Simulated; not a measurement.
# MgAl2C2: which structure is lowest, part 3 of 4

Aim: relax 2 candidate structures of MgAl2C2 by the same steps and rank them by energy.

DFT PBE, scalar-relativistic, plane waves, PAW.

### 7 Coarse relaxation (candidate B)

A COD entry behind a cell of this session may itself be a prediction, so a difference from it is no test against experiment.

The input, input.yaml:

```yaml
crystal:
  lattice:
    - [-1.8071183718, 1.8071183718, 4.3838597673]
    - [1.8071183718, -1.8071183718, 4.3838597673]
    - [1.8071183718, 1.8071183718, -4.3838597673]
  atoms:
    - { symbol: Mg, position: [0.0, 0.0, 0.0] }
    - { symbol: Al, position: [0.25, 0.75, 0.5] }
    - { symbol: Al, position: [0.75, 0.25, 0.5] }
    - { symbol: C, position: [0.3711, 0.3711, 0.0] }
    - { symbol: C, position: [0.6289, 0.6289, 0.0] }
basis:
  ecutwfc: 420
kpoints:
  mp_grid: { grid: [6, 6, 6] }
hamiltonian:
  xc: pbe
scf:
  occupations: { method: gaussian, width: 0.1 }
  lower_state_search: "off"
output:
  forces: true
  stress: true
  eigenvalues: true
relax:
  adjacent_minimum: "off"
  f_tol: 0.04
  max_steps: 70
  cell: { stress_tol: 0.4 }
```

Started as:

```console
$ dft run input.yaml --threads 1 --pin off --max-ram 2560MiB --backend cpu --events-out ev --progress --plain --runs-dir out
```

Standard output:

```text
Warning: RAYON_NUM_THREADS=1 ignored (pool sized by the plan → 1); use --threads N
Engine: dft, aarch64-unknown-linux-gnu
Pseudopotentials: kind: paw
Pseudopotential: Mg, paw, valence charge 10, recommended cutoff 420 eV (normal), Mg.paw
Pseudopotential: Al, paw, valence charge 3, recommended cutoff 420 eV (normal), Al.paw
Pseudopotential: C, paw, valence charge 4, recommended cutoff 420 eV (normal), C.paw
Functional definition: PBE
  parameter kappa = 0.804
  parameter beta = 0.06672455060314922
  exchange = pbe_x(kappa = kappa, mu = beta*pi^2/3)
  correlation = pbe_c(beta = beta)
Crystal: 5 atoms, lattice volume = 57.265 Å³
Basis set: ecut = 420 eV, 1083 PW (Γ), exchange–correlation on 72×72×72 points (8 copies of the dense FFT grid, shifted against one another)
Bands: 17, of which v1, the nominal top of the filled ones, is band 12 counted from 1 (11 counted from 0)
Symmetry: 16 space group operations
Space group: I4/mmm (ITA 139), of the structure as read, at distance tolerance 3.9e-5 Å
k-points: 30 of 216
Non-local potential: Mg, projectors of the file, l = 0: 3, l = 1: 2, l = 2: 1
Non-local potential: Al, projectors of the file, l = 0: 2, l = 1: 2, l = 2: 1
Non-local potential: C, projectors of the file, l = 0: 2, l = 1: 2, l = 2: 1
PAW form: soft (Blöchl's): semilocal exchange-correlation on the pseudo side does not see the compensation charge
PAW one-centre angular grid: Mg, 110 points (default); XC on 64 Gauss nodes
PAW one-centre angular grid: Al, 110 points (default); XC on 64 Gauss nodes
PAW one-centre angular grid: C, 110 points (default); XC on 64 Gauss nodes
Initial density: superposition of atomic densities (neutral atoms: chi_scale 0, normalization atom), corrected by the library's trained network
Initial wavefunctions: pseudopotential atomic-orbital guess
Functional: x = pbe(κ = 0.804, μ = 0.2195149727645171), c = pbe(β = 0.06672455060314922)
SCF iter   1: F=—  HF=-3497.405347 eV  |F-HF|=—  |Δ(HF+E_count)|=         —  Δρ=4.17e-3  dr2=6.95e-3  ethr=1.77e-3  ⟨swp⟩=5.3  Hψ=2767  notcnv=0
preconditioner: auto → Kerker (q_TF=auto, 2.360 Å⁻¹)  [metal: Δε(μ)=0.109 eV  Ē_g=9.548 eV  σ=0.100 eV  W_gap=0.49  n_scr=10 (ndim 8)  ℏωp=19.6 eV  f_vac=0.000  D(μ)=1.55/eV (n_scr^D=10)]
SCF iter   2: F=—  HF=-3497.404560 eV  |F-HF|=—  |Δ(HF+E_count)|=   7.87e-4  Δρ=2.47e-3  dr2=2.71e-3  ethr=2.89e-5  ⟨swp⟩=1.0  Hψ=750  notcnv=0
SCF iter   3: F=—  HF=-3497.404368 eV  |F-HF|=—  |Δ(HF+E_count)|=   1.92e-4  Δρ=3.75e-4  dr2=1.14e-4  ethr=1.13e-5  ⟨swp⟩=1.3  Hψ=551  notcnv=0
SCF iter   4: F=—  HF=-3497.404359 eV  |F-HF|=—  |Δ(HF+E_count)|=   9.26e-6  Δρ=1.34e-4  dr2=1.66e-5  ethr=4.74e-7  ⟨swp⟩=1.9  Hψ=815  notcnv=0
SCF iter   5: F=—  HF=-3497.404354 eV  |F-HF|=—  |Δ(HF+E_count)|=   4.18e-6  Δρ=2.89e-5  dr2=7.65e-7  ethr=6.93e-8  ⟨swp⟩=2.4  Hψ=736  notcnv=0
SCF iter   6: F=-3497.404354 eV  HF=-3497.404354 eV  |F-HF|=3.05e-8  |Δ(HF+E_count)|=   1.35e-7  Δρ=9.17e-6  dr2=5.65e-8  ethr=4.17e-10  ⟨swp⟩=7.3  Hψ=2626  notcnv=0
SCF 1 converged in 6 iterations: F = -3497.404354 eV  dr2 = 5.65e-8
relax step   1: F+E_penalty+E_count = -3497.40435422 eV  Δ(F+E_penalty+E_count) = +0.000e0 eV  max|allowed force component| = 1.151e0 eV/Å  Δτ_max = 0.0000 Å  P = +2.746 GPa  Ω = 57.265 Å³  (6 SCF iters, dr2 threshold 1.00e-7 eV, accepted)
Crystal: 5 atoms, lattice volume = 59.541 Å³
Basis set: ecut = 420 eV, 1155 PW (Γ), exchange–correlation on 72×72×72 points (8 copies of the dense FFT grid, shifted against one another)
Initial density: handed on by an earlier stage of this run
Initial wavefunctions: those handed on with the density
iter 1 solved again at ethr=4.68e-4 eV; its pass at ethr=3.10e-3 eV (dr2=1.12e-1 eV) is discarded
SCF iter   1: F=—  HF=-3497.855819 eV  |F-HF|=—  |Δ(HF+E_count)|=         —  Δρ=1.09e-2  dr2=1.12e-1  ethr=4.68e-4  ⟨swp⟩=1.0  Hψ=3148  notcnv=0
preconditioner: auto → none  [insulator: Δε(μ)=0.144 eV  Ē_g=9.469 eV  σ=0.100 eV  W_gap=0.53  n_scr=10 (ndim 8)  ℏωp=19.2 eV  f_vac=0.000  D(μ)=1.11/eV (n_scr^D=2)  ε∞_Penn≈5.1]
SCF iter   2: F=—  HF=-3497.829433 eV  |F-HF|=—  |Δ(HF+E_count)|=   2.64e-2  Δρ=3.05e-3  dr2=6.02e-3  ethr=4.68e-4  ⟨swp⟩=2.5  Hψ=790  notcnv=0
SCF iter   3: F=—  HF=-3497.828372 eV  |F-HF|=—  |Δ(HF+E_count)|=   1.06e-3  Δρ=9.20e-4  dr2=5.01e-4  ethr=2.51e-5  ⟨swp⟩=2.1  Hψ=666  notcnv=0
SCF iter   4: F=—  HF=-3497.828349 eV  |F-HF|=—  |Δ(HF+E_count)|=   2.34e-5  Δρ=3.41e-4  dr2=5.82e-5  ethr=2.09e-6  ⟨swp⟩=2.0  Hψ=682  notcnv=0
SCF iter   5: F=—  HF=-3497.828335 eV  |F-HF|=—  |Δ(HF+E_count)|=   1.36e-5  Δρ=6.60e-5  dr2=1.35e-6  ethr=2.43e-7  ⟨swp⟩=2.0  Hψ=669  notcnv=0
SCF iter   6: F=-3497.828336 eV  HF=-3497.828336 eV  |F-HF|=8.23e-10  |Δ(HF+E_count)|=   1.07e-6  Δρ=6.26e-6  dr2=1.86e-8  ethr=2.08e-9  ⟨swp⟩=6.0  Hψ=2389  notcnv=0
SCF 2 converged in 6 iterations: F = -3497.828336 eV  dr2 = 1.86e-8
relax step   2: F+E_penalty+E_count = -3497.82833601 eV  Δ(F+E_penalty+E_count) = -4.240e-1 eV  max|allowed force component| = 1.652e0 eV/Å  Δτ_max = 0.0597 Å  P = -0.463 GPa  Ω = 59.541 Å³  energy of the carried Pulay correction = -2.707e-3 eV  (6 SCF iters, dr2 threshold 5.00e-7 eV, accepted)
Crystal: 5 atoms, lattice volume = 61.832 Å³
Basis set: ecut = 420 eV, 1177 PW (Γ), exchange–correlation on 72×72×72 points (8 copies of the dense FFT grid, shifted against one another)
iter 1 solved again at ethr=3.20e-4 eV; its pass at ethr=3.10e-3 eV (dr2=7.67e-2 eV) is discarded
SCF iter   1: F=—  HF=-3498.275470 eV  |F-HF|=—  |Δ(HF+E_count)|=         —  Δρ=9.49e-3  dr2=7.66e-2  ethr=3.20e-4  ⟨swp⟩=1.0  Hψ=3180  notcnv=0
preconditioner: auto → none  [insulator: Δε(μ)=0.231 eV  Ē_g=9.398 eV  σ=0.100 eV  W_gap=0.75  n_scr=10 (ndim 8)  ℏωp=18.9 eV  f_vac=0.000  D(μ)=0.70/eV (n_scr^D=2)  ε∞_Penn≈5.0]
SCF iter   2: F=—  HF=-3498.255200 eV  |F-HF|=—  |Δ(HF+E_count)|=   2.03e-2  Δρ=3.16e-3  dr2=5.10e-3  ethr=3.19e-4  ⟨swp⟩=2.2  Hψ=776  notcnv=0
SCF iter   3: F=—  HF=-3498.254367 eV  |F-HF|=—  |Δ(HF+E_count)|=   8.33e-4  Δρ=8.80e-4  dr2=2.59e-4  ethr=2.12e-5  ⟨swp⟩=2.3  Hψ=696  notcnv=0
SCF iter   4: F=—  HF=-3498.254370 eV  |F-HF|=—  |Δ(HF+E_count)|=   3.28e-6  Δρ=2.78e-4  dr2=5.23e-5  ethr=1.08e-6  ⟨swp⟩=2.0  Hψ=689  notcnv=0
SCF iter   5: F=—  HF=-3498.254366 eV  |F-HF|=—  |Δ(HF+E_count)|=   3.86e-6  Δρ=5.22e-5  dr2=5.84e-7  ethr=2.18e-7  ⟨swp⟩=2.0  Hψ=682  notcnv=0
SCF iter   6: F=-3498.254367 eV  HF=-3498.254367 eV  |F-HF|=5.28e-11  |Δ(HF+E_count)|=   7.02e-7  Δρ=3.75e-6  dr2=9.38e-9  ethr=2.08e-9  ⟨swp⟩=5.7  Hψ=2263  notcnv=0
SCF 3 converged in 6 iterations: F = -3498.254367 eV  dr2 = 9.38e-9
relax step   3: F+E_penalty+E_count = -3498.25436712 eV  Δ(F+E_penalty+E_count) = -4.260e-1 eV  max|allowed force component| = 1.039e0 eV/Å  Δτ_max = 0.0845 Å  P = -1.592 GPa  Ω = 61.832 Å³  energy of the carried Pulay correction = -5.327e-3 eV  (6 SCF iters, dr2 threshold 5.00e-7 eV, accepted)
[... 11 lines left out ...]
relax step   4: F+E_penalty+E_count = -3498.43281228 eV  Δ(F+E_penalty+E_count) = -1.784e-1 eV  max|allowed force component| = 5.058e-1 eV/Å  Δτ_max = 0.1065 Å  P = +3.434 GPa  Ω = 62.817 Å³  energy of the carried Pulay correction = -6.424e-3 eV  (6 SCF iters, dr2 threshold 5.00e-7 eV, accepted)
[... 12 lines left out ...]
relax step   5: F+E_penalty+E_count = -3498.45997396 eV  Δ(F+E_penalty+E_count) = -2.716e-2 eV  max|allowed force component| = 5.871e-2 eV/Å  Δτ_max = 0.0218 Å  P = +0.281 GPa  Ω = 63.803 Å³  energy of the carried Pulay correction = -7.503e-3 eV  (6 SCF iters, dr2 threshold 5.00e-7 eV, accepted)
[... 12 lines left out ...]
relax step   6: F+E_penalty+E_count = -3498.46251799 eV  Δ(F+E_penalty+E_count) = -2.544e-3 eV  max|allowed force component| = 3.973e-2 eV/Å  Δτ_max = 0.0013 Å  P = -0.391 GPa  Ω = 64.418 Å³  energy of the carried Pulay correction = -8.168e-3 eV  (6 SCF iters, dr2 threshold 5.00e-7 eV, accepted)
[... 12 lines left out ...]
relax step   7: F+E_penalty+E_count = -3498.46356251 eV  Δ(F+E_penalty+E_count) = -1.045e-3 eV  max|allowed force component| = 6.245e-3 eV/Å  Δτ_max = 0.0048 Å  P = -0.128 GPa  Ω = 64.126 Å³  energy of the carried Pulay correction = -7.853e-3 eV  (6 SCF iters, dr2 threshold 5.00e-7 eV, accepted)
[... 11 lines left out ...]
relax step   8: F+E_penalty+E_count = -3498.50838321 eV  Δ(F+E_penalty+E_count) = -4.482e-2 eV  max|allowed force component| = 4.901e-3 eV/Å  Δτ_max = 0.0000 Å  P = +0.581 GPa  Ω = 64.126 Å³  stress off target by 1.65e0 GPa  SCF on the basis re-selected at this cell (its energy is not comparable with the rows above)  (6 SCF iters)
[... 13 lines left out ...]
relax step   9: F+E_penalty+E_count = -3498.51156082 eV  Δ(F+E_penalty+E_count) = -3.178e-3 eV  max|allowed force component| = 8.678e-5 eV/Å  Δτ_max = 0.0026 Å  P = +0.112 GPa  Ω = 64.668 Å³  energy of the carried Pulay correction = -6.867e-4 eV  (6 SCF iters, dr2 threshold 5.00e-7 eV, accepted)
iter 1 solved again at ethr=1.30e-7 eV; its pass at ethr=3.10e-3 eV (dr2=3.13e-5 eV) is discarded
SCF iter   1: F=—  HF=-3498.512354 eV  |F-HF|=—  |Δ(HF+E_count)|=         —  Δρ=4.64e-5  dr2=1.64e-7  ethr=1.30e-7  ⟨swp⟩=3.0  Hψ=4060  notcnv=0
preconditioner: auto → none  [insulator: Δε(μ)=0.332 eV  Ē_g=9.294 eV  σ=0.100 eV  W_gap=0.76  n_scr=10 (ndim 8)  ℏωp=18.5 eV  f_vac=0.000  D(μ)=0.72/eV (n_scr^D=2)  ε∞_Penn≈4.9]
SCF iter   2: F=—  HF=-3498.512341 eV  |F-HF|=—  |Δ(HF+E_count)|=   1.25e-5  Δρ=2.31e-5  dr2=3.07e-8  ethr=6.81e-10  ⟨swp⟩=2.0  Hψ=758  notcnv=0
iter 3 did not close the SCF: its close was put off for the readings that it lacked (scf_convergence_deferred on its scf_iter line)
SCF iter   3: F=-3498.512342 eV  HF=-3498.512342 eV  |F-HF|=1.43e-8  |Δ(HF+E_count)|=   8.14e-7  Δρ=3.53e-6  dr2=2.83e-9  ethr=1.28e-10  ⟨swp⟩=2.0  Hψ=751  notcnv=0
iter 4 did not close the SCF: its close was put off for the readings that it lacked (scf_convergence_deferred on its scf_iter line)
SCF iter   4: F=-3498.512342 eV  HF=-3498.512342 eV  |F-HF|=6.23e-11  |Δ(HF+E_count)|=   1.55e-8  Δρ=7.01e-7  dr2=3.06e-10  ethr=1.18e-11  ⟨swp⟩=2.0  Hψ=735  notcnv=0
iter 5 did not close the SCF: its close was put off for the readings that it lacked (scf_convergence_deferred on its scf_iter line)
SCF iter   5: F=-3498.512342 eV  HF=-3498.512342 eV  |F-HF|=1.00e-11  |Δ(HF+E_count)|=  2.10e-10  Δρ=1.60e-7  dr2=4.92e-12  ethr=1.28e-12  ⟨swp⟩=2.0  Hψ=686  notcnv=0
SCF iter   6: F=-3498.512342 eV  HF=-3498.512342 eV  |F-HF|=4.55e-13  |Δ(HF+E_count)|=  1.05e-11  Δρ=1.79e-8  dr2=5.30e-14  ethr=1.00e-12  ⟨swp⟩=1.2  Hψ=1170  notcnv=0
SCF 10 converged in 6 iterations: F = -3498.512342 eV  dr2 = 5.30e-14
relax step  10: F+E_penalty+E_count = -3498.51234226 eV  Δ(F+E_penalty+E_count) = -7.814e-4 eV  max|allowed force component| = 5.914e-5 eV/Å  Δτ_max = 0.0000 Å  P = +0.114 GPa  Ω = 64.668 Å³  stress off target by 2.78e-1 GPa  SCF on the basis re-selected at this cell (its energy is not comparable with the rows above)  (6 SCF iters)
basis re-selected at this cell: Δ(F+E_penalty+E_count) = -7.814e-4 eV, ΔP = +0.002 GPa vs the last step (what re-selecting the basis moved, of the pressure what is left beyond the Pulay correction that the steps carried, after the strain that the cell walked since its last selection, with what the two solves' SCF thresholds leave and, on support functions, any second-order correction that the steps lacked; it is no measure of the basis error at this ecutwfc). This SCF's stress stands 2.78e-1 GPa from its target on what of the cell is left free (relax.cell.stress_tol is 4.00e-1 GPa) and its largest allowed force component is 5.91e-5 eV/Å (relax.f_tol is 4.00e-2 eV/Å): within both
SCF converged after 6 iterations
Free energy (F): -3498.512342 eV
Harris-Foulkes:  -3498.512342 eV  (|F-HF|=4.55e-13)
Internal energy: -3498.508767 eV  (E = F + TS)
E sigma→0 (E₀):  -3498.510555 eV
Entropy (-TS):   -0.003575 eV (-0.715 meV/atom)
Fermi energy:    7.885373 eV
--- Per-component energies (eV) ---
  E_band       = -315.810748
  E_kinetic    = 303.584129
  E_local      = -1810.526830  (includes V_loc(G=0)·N_el)
  E_nonlocal   = 168.891595
  E_hartree    = 644.783792
  E_xc         = -206.565130
  E_vxc        = -216.978163  (∫ρ·V_xc dr)
  E_paw        = -1426.410245  (= ΣΔE_a)
  E_vpaw       = -50.349067  (= ΣTr[D̂ρ^β])
  E_aug_tail   = 0.000006  (compensation charges beyond the density's cutoff)
  E_ewald      = -1172.266083
  E_smearing   = -0.003575  (= −TS)
  E_closure    = -0.000000  (closes the sum)
  Σ components = -3498.512342   (vs F -3498.512342, Δ=0.00e0)
--- Forces (eV/Å), atoms counted from 1 ---
  atom   1  Mg     0.00000000    -0.00000000     0.00000000
  atom   2  Al    -0.00000000     0.00000000    -0.00000000
  atom   3  Al     0.00000000     0.00000000     0.00000000
  atom   4  C     -0.00000000     0.00000000    -0.00005914
  atom   5  C      0.00000000     0.00000000     0.00005914
  max |Σ_I F_I| component: 2.08e-17 eV/Å
--- Stress (GPa, compression-positive) ---
        0.032789      -0.000000      -0.000000
       -0.000000       0.032789      -0.000000
       -0.000000      -0.000000       0.277905
  P = ⅓ Tr σ = 0.1145 GPa (1.145 kbar)
--- Band table (eV; the first three rows and the last of 30) ---
  k-point 0: bands = ["-69.4653", "-36.2368", "-36.2071", "-36.2071", "-5.9131", "-1.9924", "3.1834", "4.1551", "4.1551", "5.0872", "6.7790", "6.7790", "8.6263", "11.5280", "11.8224", "12.3940", "15.6415"]
  k-point 1: bands = ["-69.4653", "-36.2366", "-36.2081", "-36.2080", "-5.3855", "-2.0539", "2.9952", "3.2063", "3.6819", "4.8944", "5.9350", "7.2419", "9.5893", "11.7514", "12.7139", "13.2861", "13.3090"]
  k-point 2: bands = ["-69.4651", "-36.2362", "-36.2100", "-36.2100", "-3.9538", "-2.3651", "1.8924", "2.5978", "3.4041", "4.7426", "4.7662", "7.7517", "7.7525", "11.6547", "12.7608", "12.9615", "14.0309"]
  k-point 29: bands = ["-69.4653", "-36.2368", "-36.2071", "-36.2071", "-5.7267", "-2.6018", "3.4987", "4.0352", "4.0352", "6.0689", "7.0808", "7.0808", "10.2596", "10.5594", "10.6463", "11.5805", "14.4519"]
--- Relaxed structure (8 steps of the walk, 8 accepted, 2 SCFs on fresh bases) ---
  F+E_penalty+E_count = -3498.51234226 eV   max|allowed force component| = 5.914e-5 eV/Å   (the final SCF, on the basis selected at the relaxed cell)
  cell:  # Å, volume = 64.6679 Å³
    - [-1.7671057681708173, 1.7671057681708173, 5.1773074085390824]
    - [1.7671057681708173, -1.7671057681708173, 5.1773074085390824]
    - [1.7671057681708173, 1.7671057681708173, -5.1773074085390824]
  atoms:
    - { symbol: Mg, position: [-1.5828275246543452e-19, -1.5828275246543408e-19, 3.869991705961224e-34] }
    - { symbol: Al, position: [0.24999999999999997, 0.75, 0.49999999999999994] }
    - { symbol: Al, position: [0.75, 0.24999999999999997, 0.49999999999999994] }
    - { symbol: C, position: [0.345100686569969, 0.345100686569969, 4.422801472098561e-34] }
    - { symbol: C, position: [0.6548993134300312, 0.6548993134300312, -1.350890679249902e-34] }
```

Wall time 30 s (1 thread of Arm Neoverse V1, shared host); peak memory 0.37 GiB.

The steps of the relaxation:

```csv
step,E - E(step 1) (eV/cell),largest force component (eV/Å),pressure (GPa),volume (Å³)
1,0.0000,1.1513,2.75,57.27
2,-0.4240,1.6524,-0.46,59.54
3,-0.8500,1.0393,-1.59,61.83
4,-1.0285,0.5058,3.43,62.82
5,-1.0556,0.0587,0.28,63.80
6,-1.0582,0.0397,-0.39,64.42
7,-1.0592,0.0062,-0.13,64.13
8,-1.1040,0.0049,0.58,64.13
9,-1.1072,0.0001,0.11,64.67
10,-1.1080,0.0001,0.11,64.67
```

Step 1 is the start. Steps 8, 10 each repeat the geometry before them on a plane-wave basis chosen anew, so the energy can jump there without any move.

Lengths and angles in the start's conventional setting:

|  | before | after | change |
| --- | --- | --- | --- |
| a (Å) | 3.614 | 3.534 | -2.2 % |
| b (Å) | 3.614 | 3.534 | -2.2 % |
| c (Å) | 8.768 | 10.355 | +18.1 % |
| volume (Å³/atom) | 11.45 | 12.93 | +12.9 % |
| shortest distance (Å) | 2.096 | 2.023 | -3.5 % |
| space group (0.01 Å) | I4/mmm | I4/mmm | same |

The run keeps the 16 symmetry operations of the start, so it could not have lowered the symmetry.

(Continued in part 4 of 4.)
